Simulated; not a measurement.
# Y3Mg: tests of the settings

An exercise on one series of results from a longer session: the logs are not shown, and one member is left open.

Method: DFT PBE, scalar-relativistic, plane waves, PAW for the base; runs at other levels say so in their headings and inputs.

## The system as given

Symmetry: Pm-3m, No. 221, cubic system. The conventional cell has a = 4.946 Å, b = 4.946 Å, c = 4.946 Å, α = 90.00°, β = 90.00°, γ = 90.00°. Around Y (site symmetry 4/mmm) lie 8 Y at 3.50 Å and 4 Mg at 3.50 Å. Around Mg (site symmetry m-3m) lie 12 Y at 3.50 Å.

As a file:

```cif
data_structure
_symmetry_space_group_name_H-M 'P 1'
_symmetry_Int_Tables_number 1
_cell_length_a 4.9459
_cell_length_b 4.9459
_cell_length_c 4.9459
_cell_angle_alpha 90.000
_cell_angle_beta 90.000
_cell_angle_gamma 90.000
_cell_volume 120.99
loop_
_atom_site_label
_atom_site_type_symbol
_atom_site_fract_x
_atom_site_fract_y
_atom_site_fract_z
_atom_site_occupancy
Y1 Y 0.50000 0.50000 0.00000 1
Y2 Y 0.50000 0.00000 0.50000 1
Y3 Y 0.00000 0.50000 0.50000 1
Mg1 Mg 0.00000 0.00000 0.00000 1
```

The structure comes from the Materials Project (structure only); it is used as listed.

## The base input

input.yaml

```yaml
crystal:
  lattice:
    - [4.945907, 0.0, 0.0]
    - [0.0, 4.945907, 0.0]
    - [0.0, 0.0, 4.945907]
  atoms:
    - { symbol: "Y", position: [0.5, 0.5, 0.0] }
    - { symbol: "Y", position: [0.5, 0.0, 0.5] }
    - { symbol: "Y", position: [0.0, 0.5, 0.5] }
    - { symbol: Mg, position: [0.0, 0.0, 0.0] }
basis:
  ecutwfc: 420
kpoints:
  mp_grid: { grid: [8, 8, 8] }
hamiltonian:
  xc: pbe
scf:
  occupations: { method: gaussian, width: 0.1 }
output:
  forces: true
  stress: true
  eigenvalues: true
  populations: true
```


The first run:

input.yaml

```yaml
crystal:
  lattice:
    - [4.945907, 0.0, 0.0]
    - [0.0, 4.945907, 0.0]
    - [0.0, 0.0, 4.945907]
  atoms:
    - { symbol: "Y", position: [0.5, 0.5, 0.0] }
    - { symbol: "Y", position: [0.5, 0.0, 0.5] }
    - { symbol: "Y", position: [0.0, 0.5, 0.5] }
    - { symbol: Mg, position: [0.0, 0.0, 0.0] }
basis:
  ecutwfc: 420
kpoints:
  mp_grid: { grid: [8, 8, 8] }
hamiltonian:
  xc: lda
scf:
  occupations: { method: gaussian, width: 0.1 }
output:
  forces: true
  stress: true
  eigenvalues: true
```

Among the steps run: Functional set to LDA; Functional: PBEsol; Functional: r2SCAN.

One table of the session follows, with a row left open; its other results are not shown here.

| functional | pressure (GPa) |
| --- | --- |
| PBE | -0.1 |
| LDA | -3.6 |
| PBEsol | ? |
| r2SCAN | 0.4 |

**Question.** Estimate the row for PBEsol.

**Answer.** pressure (GPa): -1.8. In the column «pressure (GPa)» it lies between LDA (-3.6) and PBE (-0.1).

Wall-clock times with 4 atoms in the input, where recorded: PBEsol single point, 2.4 s; LDA single point, 2.5 s; PBE single point, 3.9 s; r2SCAN single point, 7.5 s; PBE single point with spin-orbit coupling, 21 s. They ran on 2 threads (processor not recorded). This isn't a like-for-like benchmark. The program was a development build.
